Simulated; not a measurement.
**Al₂BFH₄O: a spread of methods and bases**

Aim: run Al₂BFH₄O under a spread of inputs, and see what each costs and gives.

Program: an electronic-structure code, Gaussian basis. Level of theory: the settings change from run to run. These are calculated values, not measurements.

**1. The molecule**

The geometry comes from an earlier relaxation with PBE0-D4 in a triple-zeta def2 set; it is a stationary point, not always the lowest conformer.

SMILES `F[B]([AlH2])[O][AlH2]`, 9 atoms, charge 0, spin multiplicity 1.

Atoms are counted from 1 here; the program's logs count them from 0.

Bond lengths: F1–B2 1.348 Å, B2–Al3 2.154 Å, B2–O4 1.336 Å, Al3–H6 1.592 Å, Al3–H7 1.592 Å, O4–Al5 1.695 Å, Al5–H8 1.576 Å, Al5–H9 1.576 Å. Angles: F1–B2–Al3 119.5°, F1–B2–O4 117.0°, Al3–B2–O4 123.5°, B2–Al3–H6 121.3°, B2–Al3–H7 121.3°, H6–Al3–H7 117.4°, B2–O4–Al5 162.3°, O4–Al5–H8 117.1°, O4–Al5–H9 117.1°, H8–Al5–H9 125.7°.

Coordinates:

```xyz
9
charge 0, multiplicity 1
F    -1.4718   -0.8766    1.1929
B    -0.3601   -0.3170    0.6762
Al    1.3390    0.0388    1.9511
O    -0.3824   -0.0113   -0.6244
Al   -0.8932    0.1849   -2.2290
H     1.5266    1.4256    2.7110
H     2.4757   -1.0602    2.1410
H    -1.5788    1.5537   -2.6022
H    -0.5664   -0.9842   -3.2337
```

**2. PBE-QIDH/def2-TZVPD**

This run has charge +1, multiplicity 2.

in.yaml

```yaml
crystal:
  periodic: [false, false, false]
  atoms:
    - {symbol: F, position_ang: [-1.471801, -0.876554, 1.192923]}
    - {symbol: B, position_ang: [-0.360076, -0.316965, 0.676204]}
    - {symbol: Al, position_ang: [1.338982, 0.038754, 1.951095]}
    - {symbol: O, position_ang: [-0.382361, -0.011267, -0.624410]}
    - {symbol: Al, position_ang: [-0.893179, 0.184898, -2.228976]}
    - {symbol: H, position_ang: [1.526578, 1.425588, 2.710956]}
    - {symbol: H, position_ang: [2.475675, -1.060153, 2.140999]}
    - {symbol: H, position_ang: [-1.578837, 1.553686, -2.602198]}
    - {symbol: H, position_ang: [-0.566383, -0.984187, -3.233693]}
basis:
  gaussian: {orbitals: def2-TZVPD}
total_charge: 1
magnetization: {spin_polarized: true, initial_magnetization: 1}
hamiltonian: {xc: {name: PBE-QIDH}}
```

The run is started by

```sh
> dft run in.yaml --threads 2 --pin off --events-out ev --progress --plain --max-ram 4352MiB
```

The program printed:

```text
Functional definition: PBE-QIDH
  name "PBE-QIDH"
  cite "Brémond, Sancho-García, Pérez-Jiménez & Adamo, J. Chem. Phys. 141, 031101 (2014) doi:10.1063/1.4890314"
  cite "Perdew, Burke & Ernzerhof, Phys. Rev. Lett. 77, 3865 (1996) doi:10.1103/PhysRevLett.77.3865"
  parameter a = 3^(-1/3)
  parameter c = 1/3
  exchange = (1 - a)*pbe_x + a*exact_x
  correlation = (1 - c)*pbe_c + c*(mp2_os + mp2_ss)
1587 factors; integrals over basis functions are off by at most 9.9e-4 eV
mean field evaluation 1: about -18657.0644 eV, gradient 5.7e1 eV
mean field evaluation 2: about -18657.1451 eV, gradient 5.7e1 eV
mean field evaluation 4: about -18667.8084 eV, gradient 1.7e1 eV
mean field evaluation 8: about -18669.2315 eV, gradient 5.7e-1 eV
mean field evaluation 16: about -18669.2692 eV, gradient 8.9e-3 eV
mean field evaluation 32: about -18670.5265 eV, gradient 2.9e-6 eV
mean field evaluation 64: about -18651.5135 eV, gradient 2.7e1 eV
mean field -18670.52650907 eV, -686.1291938710 hartree, gradient 1.3e-6 eV, S^2 0.762975; 4 other end points of the search recorded, 0 dependent functions left out
13 core orbitals not correlated: weight in the atoms' cores, before any rotation towards them, 1.000 or more for the frozen orbitals, at most 0.000 for the correlated occupied ones
reference -18670.52652787 eV, -686.1291945617 hartree; 13, 12 occupied and 213, 214 virtual orbitals, 1587 factors
second order -21.52666639 eV of doubles, -0.00000000 eV of singles
Total energy: -18677.70208333 eV, -686.3928913612 hartree
```

It took 37 s on 2 threads of Arm Neoverse V2, shared host; peak memory 1.1 GiB.

⟨S²⟩ 0.763.

**3. B3LYP/x2c-TZVPPall**

This run has density fitting with def2-universal-jkfit.

Changes to in.yaml since step 2:

```diff
@@ -13,5 +13,4 @@
 basis:
-  gaussian: {orbitals: def2-TZVPD}
-total_charge: 1
-magnetization: {spin_polarized: true, initial_magnetization: 1}
-hamiltonian: {xc: {name: PBE-QIDH}}
+  gaussian: {orbitals: x2c-TZVPPall, fitting: {mean_field: def2-universal-jkfit}}
+hamiltonian: {xc: {name: B3LYP}}
+output: {forces: true}
```

Same command.

The program printed:

```text
Functional definition: B3LYP
  name "B3LYP"
  cite "Stephens, Devlin, Chabalowski & Frisch, J. Phys. Chem. 98, 11623 (1994) doi:10.1021/j100096a001"
  cite "Becke, Phys. Rev. A 38, 3098 (1988) doi:10.1103/PhysRevA.38.3098"
  cite "Lee, Yang & Parr, Phys. Rev. B 37, 785 (1988) doi:10.1103/PhysRevB.37.785"
  cite "Vosko, Wilk & Nusair, Can. J. Phys. 58, 1200 (1980) doi:10.1139/p80-159"
  parameter a0 = 0.2
  parameter ax = 0.72
  parameter ac = 0.81
  exchange = (1 - a0 - ax)*slater_x + ax*b88_x + a0*exact_x
  correlation = (1 - ac)*vwn_rpa_c + ac*lyp_c
557 factors; integrals over basis functions are off by at most 1.7e0 eV
mean field evaluation 1: about -18727.2649 eV, gradient 6.7e1 eV
mean field evaluation 2: about -18699.2925 eV, gradient 1.3e2 eV
mean field evaluation 4: about -18734.4478 eV, gradient 1.3e1 eV
mean field evaluation 8: about -18734.6607 eV, gradient 9.1e-2 eV
mean field -18734.66073385 eV, -688.4860831598 hartree, gradient 2.7e-5 eV, S^2 0.000000; 0 other end points of the search recorded, 0 dependent functions left out
the calculation of the forces begins
reference -18734.66107929 eV, -688.4860958544 hartree; 26, 26 occupied and 207, 207 virtual orbitals, 557 factors
Total energy: -18734.66107929 eV, -688.4860958544 hartree
Relativity: scalar
Atom 0 at    -1.471801    -0.876554     1.192923 Å, force    -0.194052    -0.100538     0.101228 eV/Å
Atom 1 at    -0.360076    -0.316965     0.676204 Å, force     0.216691     0.066808     0.073607 eV/Å
Atom 2 at     1.338982     0.038754     1.951095 Å, force     0.060562     0.011030     0.053375 eV/Å
Atom 3 at    -0.382361    -0.011267    -0.624410 Å, force     0.014771     0.020692    -0.061886 eV/Å
Atom 4 at    -0.893179     0.184898    -2.228976 Å, force    -0.052674     0.026276    -0.192306 eV/Å
Atom 5 at     1.526578     1.425588     2.710956 Å, force    -0.005742    -0.081003    -0.041332 eV/Å
Atom 6 at     2.475675    -1.060153     2.140999 Å, force    -0.061851     0.066310    -0.007827 eV/Å
Atom 7 at    -1.578837     1.553686    -2.602198 Å, force     0.046068    -0.091835     0.015781 eV/Å
Atom 8 at    -0.566383    -0.984187    -3.233693 Å, force    -0.023772     0.082259     0.059359 eV/Å
Dipole moment:    -0.010693     0.077772    -0.334778 e Å
```

Wall time 3.5 s (2 threads of Arm Neoverse V2, shared host).

Largest force 0.241 eV/Å, dipole 1.65 D.

**4. rPW86-PBE/cc-pVTZ-DK**

Options: atoms shaken by 0.15 Å.

in.yaml

```yaml
crystal:
  periodic: [false, false, false]
  atoms:
    - {symbol: F, position_ang: [-1.044101, -0.873142, 1.153727]}
    - {symbol: B, position_ang: [-0.502738, -0.456451, 0.535290]}
    - {symbol: Al, position_ang: [1.497962, -0.080970, 1.881433]}
    - {symbol: O, position_ang: [-0.548166, 0.061526, -0.748896]}
    - {symbol: Al, position_ang: [-0.500336, -0.038899, -2.155670]}
    - {symbol: H, position_ang: [1.557917, 1.468078, 2.848623]}
    - {symbol: H, position_ang: [2.588930, -0.879121, 2.339045]}
    - {symbol: H, position_ang: [-1.815128, 1.673254, -2.779855]}
    - {symbol: H, position_ang: [-0.928795, -0.960770, -3.206706]}
basis:
  gaussian: {orbitals: cc-pVTZ-DK}
hamiltonian: {xc: {name: rPW86-PBE}}
```

Launched as before.

The program printed:

```text
Functional definition: rPW86-PBE
  name "rPW86-PBE"
  cite "Murray, Lee & Langreth, J. Chem. Theory Comput. 5, 2754 (2009) doi:10.1021/ct900365q"
  cite "Perdew, Burke & Ernzerhof, Phys. Rev. Lett. 77, 3865 (1996) doi:10.1103/PhysRevLett.77.3865"
  parent pbe
  exchange = rpw86_x
  correlation = pbe_c
1306 factors; their error is unknown
mean field evaluation 1: about -18729.2912 eV, gradient 9.3e1 eV
mean field evaluation 2: about -18614.1807 eV, gradient 2.0e2 eV
mean field evaluation 4: about -18742.2031 eV, gradient 2.1e1 eV
mean field evaluation 8: about -18743.1623 eV, gradient 2.9e-1 eV
mean field evaluation 16: about -18743.1292 eV, gradient 2.1e-4 eV
mean field -18743.12923411 eV, -688.7972948044 hartree, gradient 6.1e-5 eV, S^2 0.000000; 0 other end points of the search recorded, 0 dependent functions left out
reference -18743.12938266 eV, -688.7973002632 hartree; 26, 26 occupied and 188, 188 virtual orbitals, 1306 factors
Total energy: -18743.12938266 eV, -688.7973002632 hartree
Relativity: scalar
```

It took 7.5 s on 2 threads of Arm Neoverse V2, shared host.

**5. PBE/def2-TZVPP**

Options: charge +1, multiplicity 2, atoms shaken by 0.15 Å.

in.yaml

```yaml
crystal:
  periodic: [false, false, false]
  atoms:
    - {symbol: F, position_ang: [-1.632590, -0.954641, 0.979948]}
    - {symbol: B, position_ang: [-0.004562, -0.199975, 0.754001]}
    - {symbol: Al, position_ang: [1.310818, 0.063807, 2.223519]}
    - {symbol: O, position_ang: [-0.516182, 0.187309, -0.724741]}
    - {symbol: Al, position_ang: [-0.908334, 0.136376, -2.289301]}
    - {symbol: H, position_ang: [1.365623, 1.059809, 2.678903]}
    - {symbol: H, position_ang: [2.695006, -1.076869, 1.985986]}
    - {symbol: H, position_ang: [-1.631055, 1.347941, -2.674801]}
    - {symbol: H, position_ang: [-0.562481, -0.648831, -3.117734]}
basis:
  gaussian: {orbitals: def2-TZVPP}
total_charge: 1
magnetization: {spin_polarized: true, initial_magnetization: 1}
hamiltonian: {xc: {name: PBE}}
```

Same command.

The program printed:

```text
Functional definition: PBE
  name "PBE"
  cite "Perdew, Burke & Ernzerhof, Phys. Rev. Lett. 77, 3865 (1996) doi:10.1103/PhysRevLett.77.3865"
  parent pbe
  parameter kappa = 0.804
  parameter beta = 0.06672455060314922
  exchange = pbe_x(kappa = kappa, mu = beta*pi^2/3)
  correlation = pbe_c(beta = beta)
1250 factors; their error is unknown
mean field evaluation 1: about -18644.2838 eV, gradient 8.6e1 eV
mean field evaluation 2: about -18007.6801 eV, gradient 2.6e2 eV
mean field evaluation 4: about -18501.1006 eV, gradient 1.5e2 eV
mean field evaluation 8: about -18671.0990 eV, gradient 1.1e1 eV
mean field evaluation 16: about -18672.8747 eV, gradient 1.3e0 eV
mean field evaluation 32: about -18671.6270 eV, gradient 1.4e1 eV
mean field evaluation 64: about -18672.8079 eV, gradient 2.2e-1 eV
mean field -18672.87552530 eV, -686.2155186251 hartree, gradient 8.8e-6 eV, S^2 0.754939; 8 other end points of the search recorded, 0 dependent functions left out
reference -18672.87558291 eV, -686.2155207421 hartree; 26, 25 occupied and 207, 208 virtual orbitals, 1250 factors
Total energy: -18672.87558291 eV, -686.2155207421 hartree
```

It took 32 s on 2 threads of Arm Neoverse V2, shared host; peak memory 0.66 GiB.

⟨S²⟩ 0.755.

[end of part 1 of 2]
